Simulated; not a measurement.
# SiOs: how the settings move a relaxation

Aim: see which settings change the result for SiOs, by how much, and at what cost.

Computed with an electronic-structure code (reference: DFT, PBEsol, PAW with the program's default frozen-core files, scalar-relativistic; relaxation of cell and atoms, unless a step's input says otherwise).

## (1) The system as given

The structure is cubic, space group Pm-3m (No. 221). Conventional cell: a = 2.938 Å, b = 2.938 Å, c = 2.938 Å, α = 90.00°, β = 90.00°, γ = 90.00°. Si (site symmetry m-3m) is surrounded by 8 Os at 2.54 Å. Os (site symmetry m-3m) is surrounded by 8 Si at 2.54 Å.

Structure file:

```
CELL_PARAMETERS angstrom
2.93779 0.00000 0.00000
0.00000 2.93779 0.00000
0.00000 0.00000 2.93779
ATOMIC_POSITIONS crystal
Si 0.50000 0.50000 0.50000
Os 0.00000 0.00000 0.00000
```

## (2) The reference run

Input file input.yaml:

```yaml
crystal:
  lattice:
    - [2.937789, 0.0, 0.0]
    - [0.0, 2.937789, 0.0]
    - [0.0, 0.0, 2.937789]
  atoms:
    - { symbol: Si, position: [0.5, 0.5, 0.5] }
    - { symbol: Os, position: [0.0, 0.0, 0.0] }
kpoints:
  mp_grid: { grid: [12, 12, 12] }
scf:
  occupations: { method: fermi_dirac, width: 0.08 }
hamiltonian:
  xc: pbesol
  pseudopotentials: { kind: paw }
relax:
  f_tol: 0.002
  max_steps: 80
  cell: {}
output:
  forces: true
  stress: true
```

Started as:

```
$ dft run input.yaml --threads 1 --pin off --max-ram 3072MiB --backend cpu --events-out ev --progress --plain --runs-dir out
```

Excerpt of the output:

```text
[...]
Basis set: ecut = 420 eV, 485 PW (Γ), exchange–correlation on 40×40×40 points (8 copies of the dense FFT grid, shifted against one another)
[...]
k-points: 84 of 1728
[...]
SCF iter   1: F=—  HF=-11873.378255 eV  |F-HF|=—  |Δ(HF+E_count)|=         —  Δρ=1.01e-2  dr2=3.83e-2  ethr=1.77e-3  ⟨swp⟩=5.0  Hψ=6208  notcnv=0
preconditioner: auto → none  [metal: Δε(μ)=0.005 eV  Ē_g=9.413 eV  σ=0.080 eV  W_gap=0.02  n_scr=6 (ndim 8)  ℏωp=25.5 eV  f_vac=0.000  D(μ)=0.47/eV (n_scr^D=0)  sad-step TF]
SCF iter   2: F=—  HF=-11873.373870 eV  |F-HF|=—  |Δ(HF+E_count)|=   4.39e-3  Δρ=6.91e-3  dr2=1.92e-2  ethr=1.92e-4  ⟨swp⟩=1.0  Hψ=1848  notcnv=0
[...]
relax step   1: F+E_penalty+E_count = -11873.36930812 eV  Δ(F+E_penalty+E_count) = +0.000e0 eV  max|allowed force component| = 7.796e-31 eV/Å  Δτ_max = 0.0000 Å  P = -1.018 GPa  Ω = 25.355 Å³  (6 SCF iters, dr2 threshold 1.00e-7 eV, accepted)
[...]
relax step   2: F+E_penalty+E_count = -11873.36956930 eV  Δ(F+E_penalty+E_count) = -2.612e-4 eV  max|allowed force component| = 3.698e-32 eV/Å  Δτ_max = 0.0000 Å  P = +0.448 GPa  Ω = 25.234 Å³  energy of the carried Pulay correction = +4.411e-5 eV  (6 SCF iter
[...]
relax step   3: F+E_penalty+E_count = -11873.36960693 eV  Δ(F+E_penalty+E_count) = -3.764e-5 eV  max|allowed force component| = 6.985e-32 eV/Å  Δτ_max = 0.0000 Å  P = -0.003 GPa  Ω = 25.271 Å³  energy of the carried Pulay correction = +3.065e-5 eV  (6 SCF iter
[...]
SCF iter   7: F=-11873.369572 eV  HF=-11873.369572 eV  |F-HF|=0.00e0  |Δ(HF+E_count)|=  3.64e-12  Δρ=3.22e-9  dr2=2.37e-15  ethr=1.00e-12  ⟨swp⟩=1.0  Hψ=1176  notcnv=0
SCF iter   8: F=-11873.369572 eV  HF=-11873.369572 eV  |F-HF|=1.82e-12  |Δ(HF+E_count)|=  1.82e-12  Δρ=8.63e-11  dr2=2.14e-18  ethr=1.00e-12  ⟨swp⟩=2.0  Hψ=3101  notcnv=0
[...]
relax step   4: F+E_penalty+E_count = -11873.36957162 eV  Δ(F+E_penalty+E_count) = +3.531e-5 eV  max|allowed force component| = 1.551e-31 eV/Å  Δτ_max = 0.0000 Å  P = -0.002 GPa  Ω = 25.271 Å³  stress off target by 2.08e-3 GPa  SCF on the basis re-selected at 
[...]
SCF converged after 8 iterations
Free energy (F): -11873.369572 eV
[...]
E sigma→0 (E₀):  -11873.364806 eV
[...]
Fermi energy:    20.698650 eV
[...]
  P = ⅓ Tr σ = -0.0021 GPa (-0.021 kbar)
--- Relaxed structure (3 steps of the walk, 3 accepted, 1 SCFs on fresh bases) ---
[...]
```

It took 6.2 s on 1 thread of Arm Neoverse V1, shared host; peak memory 0.31 GiB.

## (3) Changing settings: xc r2scan

input.yaml: that of step 2 with these lines changed.

```diff
@@ -13,3 +13,3 @@
 hamiltonian:
-  xc: pbesol
+  xc: r2scan
   pseudopotentials: { kind: paw }
```

Started as:

```
$ dft run input.yaml --threads 1 --pin off --max-ram 3072MiB --backend cpu --events-out ev --progress --plain --runs-dir out
```

The program printed:

```text
Engine: dft
Pseudopotentials: kind: paw
Pseudopotential: Si, paw, valence charge 4, recommended cutoff 500 eV (meta_gga), Si.paw
Pseudopotential: Os, paw, valence charge 16, recommended cutoff 500 eV (meta_gga), Os.paw
Functional definition: r2SCAN
  parameter k0 = 0.174
  parameter k1 = 0.065
  parameter a1 = 4.9479
  exchange = r2scan_x(k0 = k0, k1 = k1, a1 = a1)
  correlation = r2scan_c
Crystal: 2 atoms, lattice volume = 25.355 Å³
Basis set: ecut = 500 eV, 619 PW (Γ), exchange–correlation on 96×96×96 points (64 copies of the dense FFT grid, shifted against one another)
Bands: 14, of which v1, the nominal top of the filled ones, is band 10 counted from 1 (9 counted from 0)
Symmetry: 48 space group operations
Space group: Pm-3m (ITA 221), of the structure as read, at distance tolerance 2.9e-5 Å
k-points: 84 of 1728
Non-local potential: Si, projectors of the file, l = 0: 2, l = 1: 2, l = 2: 2
Non-local potential: Os, projectors of the file, l = 0: 3, l = 1: 2, l = 2: 2, l = 3: 1
PAW form: soft (Blöchl's): semilocal exchange-correlation on the pseudo side does not see the compensation charge
PAW frozen core: Si, regenerated for the run's functional (the file was generated under x = pbe(κ = 0.804, μ = 0.2195149727645171), c = pbe(β = 0.06672455060314922))
PAW frozen core: Os, regenerated for the run's functional (the file was generated under x = pbe(κ = 0.804, μ = 0.2195149727645171), c = pbe(β = 0.06672455060314922))
PAW one-centre angular grid: Si, 302 points (default); XC on 160 Gauss nodes
PAW one-centre angular grid: Os, 590 points (default); XC on 160 Gauss nodes
Initial density: superposition of atomic densities (neutral atoms: chi_scale 0, normalization atom), corrected by the library's trained network
Initial wavefunctions: pseudopotential atomic-orbital guess
Functional: x = r2scan, c = r2scan; τ floored in thin density (d = 2e-4 eV/Å³)
SCF iter   1: F=—  HF=-12037.349588 eV  |F-HF|=—  |Δ(HF+E_count)|=         —  Δρ=8.59e-3  dr2=9.51e-3  dr2_τ=5.14e-2  ethr=1.77e-3  ⟨swp⟩=5.2  Hψ=6340  notcnv=0
preconditioner: auto → none  [metal: Δε(μ)=0.028 eV  Ē_g=9.985 eV  σ=0.080 eV  W_gap=0.09  n_scr=6 (ndim 8)  ℏωp=25.5 eV  f_vac=0.000  D(μ)=0.42/eV (n_scr^D=0)  sad-step TF]
SCF iter   2: F=—  HF=-12037.389702 eV  |F-HF|=—  |Δ(HF+E_count)|=   4.01e-2  Δρ=5.49e-3  dr2=3.39e-3  dr2_τ=2.82e-4  ethr=4.76e-5  ⟨swp⟩=2.0  Hψ=2688  notcnv=0
SCF iter   3: F=—  HF=-12037.391392 eV  |F-HF|=—  |Δ(HF+E_count)|=   1.69e-3  Δρ=3.15e-3  dr2=3.84e-3  dr2_τ=7.86e-4  ethr=1.69e-5  ⟨swp⟩=2.1  Hψ=1869  notcnv=0
SCF iter   4: F=—  HF=-12037.390404 eV  |F-HF|=—  |Δ(HF+E_count)|=   9.88e-4  Δρ=7.23e-4  dr2=3.37e-5  dr2_τ=8.49e-6  ethr=1.69e-5  ⟨swp⟩=2.2  Hψ=1566  notcnv=0
SCF iter   5: F=—  HF=-12037.390425 eV  |F-HF|=—  |Δ(HF+E_count)|=   2.09e-5  Δρ=1.11e-4  dr2=2.73e-6  dr2_τ=4.27e-7  ethr=1.69e-7  ⟨swp⟩=2.1  Hψ=1714  notcnv=0
SCF iter   6: F=-12037.390425 eV  HF=-12037.390425 eV  |F-HF|=1.43e-8  |Δ(HF+E_count)|=   4.62e-7  Δρ=2.26e-5  dr2=9.44e-8  dr2_τ=7.67e-9  ethr=5.00e-10  ⟨swp⟩=3.1  Hψ=4836  notcnv=0
SCF 1 converged in 6 iterations: F = -12037.390425 eV  dr2 = 9.44e-8
relax step   1: F+E_penalty+E_count = -12037.39042517 eV  Δ(F+E_penalty+E_count) = +0.000e0 eV  max|allowed force component| = 7.814e-31 eV/Å  Δτ_max = 0.0000 Å  P = -0.729 GPa  Ω = 25.355 Å³  (6 SCF iters, dr2 threshold 1.00e-7 eV, accepted)
Crystal: 2 atoms, lattice volume = 25.268 Å³
Initial density: handed on by an earlier stage of this run
Initial wavefunctions: those handed on with the density
iter 1 solved again at ethr=2.38e-8 eV; its pass at ethr=3.10e-3 eV (dr2=4.77e-6 eV) is discarded
SCF iter   1: F=—  HF=-12037.390283 eV  |F-HF|=—  |Δ(HF+E_count)|=         —  Δρ=1.40e-4  dr2=4.28e-6  dr2_τ=3.66e-4  ethr=2.38e-8  ⟨swp⟩=2.0  Hψ=7206  notcnv=0
preconditioner: auto → none  [metal: Δε(μ)=0.046 eV  Ē_g=10.002 eV  σ=0.080 eV  W_gap=0.14  n_scr=6 (ndim 8)  ℏωp=25.6 eV  f_vac=0.000  D(μ)=0.41/eV (n_scr^D=0)]
SCF iter   2: F=—  HF=-12037.390566 eV  |F-HF|=—  |Δ(HF+E_count)|=   2.83e-4  Δρ=1.28e-4  dr2=4.36e-6  dr2_τ=3.24e-7  ethr=2.14e-8  ⟨swp⟩=2.0  Hψ=2021  notcnv=0
SCF iter   3: F=—  HF=-12037.390566 eV  |F-HF|=—  |Δ(HF+E_count)|=   4.88e-7  Δρ=6.63e-5  dr2=4.99e-7  dr2_τ=2.51e-7  ethr=2.14e-8  ⟨swp⟩=2.2  Hψ=1600  notcnv=0
SCF iter   4: F=-12037.390566 eV  HF=-12037.390566 eV  |F-HF|=2.39e-8  |Δ(HF+E_count)|=   2.24e-7  Δρ=2.05e-5  dr2=5.22e-8  dr2_τ=2.14e-8  ethr=1.00e-9  ⟨swp⟩=4.0  Hψ=3701  notcnv=0
SCF 2 converged in 4 iterations: F = -12037.390566 eV  dr2 = 5.22e-8
relax step   2: F+E_penalty+E_count = -12037.39056607 eV  Δ(F+E_penalty+E_count) = -1.409e-4 eV  max|allowed force component| = 2.588e-31 eV/Å  Δτ_max = 0.0000 Å  P = +0.343 GPa  Ω = 25.268 Å³  energy of the carried Pulay correction = +3.520e-5 eV  (4 SCF iters, dr2 threshold 2.00e-7 eV, accepted)
Crystal: 2 atoms, lattice volume = 25.296 Å³
iter 1 solved again at ethr=1.51e-9 eV; its pass at ethr=3.10e-3 eV (dr2=3.01e-7 eV) is discarded
SCF iter   1: F=—  HF=-12037.390556 eV  |F-HF|=—  |Δ(HF+E_count)|=         —  Δρ=2.95e-5  dr2=2.29e-7  dr2_τ=3.74e-5  ethr=1.51e-9  ⟨swp⟩=2.4  Hψ=7545  notcnv=0
preconditioner: auto → none  [metal: Δε(μ)=0.048 eV  Ē_g=9.989 eV  σ=0.080 eV  W_gap=0.15  n_scr=6 (ndim 8)  ℏωp=25.6 eV  f_vac=0.000  D(μ)=0.41/eV (n_scr^D=0)]
SCF iter   2: F=—  HF=-12037.390584 eV  |F-HF|=—  |Δ(HF+E_count)|=   2.86e-5  Δρ=3.24e-5  dr2=3.59e-7  dr2_τ=2.85e-8  ethr=1.15e-9  ⟨swp⟩=2.1  Hψ=2025  notcnv=0
SCF iter   3: F=-12037.390584 eV  HF=-12037.390584 eV  |F-HF|=1.01e-9  |Δ(HF+E_count)|=   7.37e-8  Δρ=1.47e-5  dr2=2.59e-8  dr2_τ=5.51e-9  ethr=1.00e-9  ⟨swp⟩=2.7  Hψ=4040  notcnv=0
SCF 3 converged in 3 iterations: F = -12037.390584 eV  dr2 = 2.59e-8
relax step   3: F+E_penalty+E_count = -12037.39058418 eV  Δ(F+E_penalty+E_count) = -1.811e-5 eV  max|allowed force component| = 7.889e-31 eV/Å  Δτ_max = 0.0000 Å  P = -0.002 GPa  Ω = 25.296 Å³  energy of the carried Pulay correction = +2.395e-5 eV  (3 SCF iters, dr2 threshold 2.00e-7 eV, accepted)
Initial wavefunctions: pseudopotential atomic-orbital guess (no wavefunctions were taken with the density)
iter 1 solved again at ethr=2.91e-8 eV; its pass at ethr=3.10e-3 eV (dr2=5.83e-6 eV) is discarded
SCF iter   1: F=—  HF=-12037.390566 eV  |F-HF|=—  |Δ(HF+E_count)|=         —  Δρ=1.67e-5  dr2=2.69e-8  dr2_τ=2.01e-8  ethr=2.91e-8  ⟨swp⟩=3.0  Hψ=9347  notcnv=0
preconditioner: auto → none  [metal: Δε(μ)=0.048 eV  Ē_g=9.990 eV  σ=0.080 eV  W_gap=0.15  n_scr=6 (ndim 8)  ℏωp=25.6 eV  f_vac=0.000  D(μ)=0.41/eV (n_scr^D=0)]
SCF iter   2: F=—  HF=-12037.390559 eV  |F-HF|=—  |Δ(HF+E_count)|=   7.03e-6  Δρ=8.66e-6  dr2=7.19e-9  dr2_τ=3.45e-9  ethr=1.35e-10  ⟨swp⟩=2.1  Hψ=1791  notcnv=0
SCF iter   3: F=—  HF=-12037.390559 eV  |F-HF|=—  |Δ(HF+E_count)|=   3.61e-9  Δρ=4.65e-6  dr2=6.60e-9  dr2_τ=1.22e-9  ethr=3.59e-11  ⟨swp⟩=2.2  Hψ=1777  notcnv=0
SCF iter   4: F=—  HF=-12037.390559 eV  |F-HF|=—  |Δ(HF+E_count)|=  9.71e-10  Δρ=5.24e-7  dr2=2.27e-11  dr2_τ=7.04e-12  ethr=3.30e-11  ⟨swp⟩=2.4  Hψ=1636  notcnv=0
SCF iter   5: F=-12037.390559 eV  HF=-12037.390559 eV  |F-HF|=1.82e-12  |Δ(HF+E_count)|=  2.00e-11  Δρ=9.08e-8  dr2=7.61e-13  dr2_τ=2.17e-13  ethr=1.00e-12  ⟨swp⟩=5.1  Hψ=4528  notcnv=0
SCF 4 converged in 5 iterations: F = -12037.390559 eV  dr2 = 7.61e-13
relax step   4: F+E_penalty+E_count = -12037.39055863 eV  Δ(F+E_penalty+E_count) = +2.555e-5 eV  max|allowed force component| = 4.109e-32 eV/Å  Δτ_max = 0.0000 Å  P = -0.003 GPa  Ω = 25.296 Å³  stress off target by 2.78e-3 GPa  SCF on the basis re-selected at this cell (its energy is not comparable with the rows above)  (5 SCF iters)
basis re-selected at this cell: Δ(F+E_penalty+E_count) = +2.555e-5 eV, ΔP = -0.000 GPa vs the last step (what re-selecting the basis moved, of the pressure what is left beyond the Pulay correction that the steps carried, after the strain that the cell walked since its last selection, with what the two solves' SCF thresholds leave and, on support functions, any second-order correction that the steps lacked; it is no measure of the basis error at this ecutwfc). This SCF's stress stands 2.78e-3 GPa from its target on what of the cell is left free (relax.cell.stress_tol is 5.00e-2 GPa) and its largest allowed force component is 4.11e-32 eV/Å (relax.f_tol is 2.00e-3 eV/Å): within both
SCF converged after 5 iterations
Free energy (F): -12037.390559 eV
Harris-Foulkes:  -12037.390559 eV  (|F-HF|=1.82e-12)
Internal energy: -12037.382158 eV  (E = F + TS)
E sigma→0 (E₀):  -12037.386358 eV
Entropy (-TS):   -0.008401 eV (-4.200 meV/atom)
Fermi energy:    20.763743 eV
--- Per-component energies (eV) ---
  E_band       = -106.600964
  E_kinetic    = 613.222284
  E_local      = -1147.588890  (includes V_loc(G=0)·N_el)
  E_nonlocal   = 21.340295
  E_hartree    = 487.682328
  E_xc         = -307.882240
  E_vxc        = -369.760091  (∫ρ·V_xc dr)
  E_paw        = -9559.101766  (= ΣΔE_a)
  E_vpaw       = -220.212790  (= ΣTr[D̂ρ^β])
  E_aug_tail   = -0.000130  (compensation charges beyond the density's cutoff)
  E_vtau       = 21.033711  (kinetic-family band-sum trace: ∫τ·v_τ [+ j·A + Jᵃ·Aᵃ] dr)
  E_ewald      = -2144.592594
  E_core_change = -0.461446  (= ΣΔE_core)
  E_smearing   = -0.008401  (= −TS)
  E_closure    = -0.000000  (closes the sum)
  Σ components = -12037.390559   (vs F -12037.390559, Δ=0.00e0)
--- Forces (eV/Å), atoms counted from 1 ---
  atom   1  Si     0.00000000     0.00000000    -0.00000000
  atom   2  Os    -0.00000000     0.00000000     0.00000000
  max |Σ_I F_I| component: 1.81e-31 eV/Å
--- Stress (GPa, compression-positive) ---
       -0.002784      -0.000000       0.000000
       -0.000000      -0.002784       0.000000
        0.000000       0.000000      -0.002784
  P = ⅓ Tr σ = -0.0028 GPa (-0.028 kbar)
--- Relaxed structure (3 steps of the walk, 3 accepted, 1 SCFs on fresh bases) ---
  F+E_penalty+E_count = -12037.39055863 eV   max|allowed force component| = 4.109e-32 eV/Å   (the final SCF, on the basis selected at the relaxed cell)
  cell:  # Å, volume = 25.2959 Å³
    - [2.9355098010037564, -2.246918268451775e-34, -1.2839532962581572e-34]
    - [-2.246918268451775e-34, 2.9355098010037564, 0.0]
    - [-1.4444474582904269e-34, 0.0, 2.9355098010037564]
  atoms:
    - { symbol: Si, position: [0.5, 0.5, 0.5] }
    - { symbol: Os, position: [3.2010313901027174e-38, -1.067010463376436e-37, -3.2010313901279495e-38] }
```

Wall time 14 s (1 thread of Arm Neoverse V1, shared host); peak memory 0.39 GiB.

Total energies don't compare across a change of functional. Cost: 18 SCF cycles against 26, 14 s against 6.2 s.

## (4) Side by side

| run | ending | energy change | pressure (GPa) | gap (eV) | force (eV/Å) | cycles | time |
| --- | --- | --- | --- | --- | --- | --- | --- |
| reference | converged | - | 0.0 | 0.00 | 0.00 | 26 | 6.2 s |
| 1: xc r2scan | converged | not comparable | 0.0 | 0.00 | 0.00 | 18 | 14 s |

**Reading.** Total energies don't compare across a change of functional. Cost: 18 SCF cycles against 26, 14 s against 6.2 s. The reference leaves spin out although Os can carry a moment, so its state need not be the lowest.
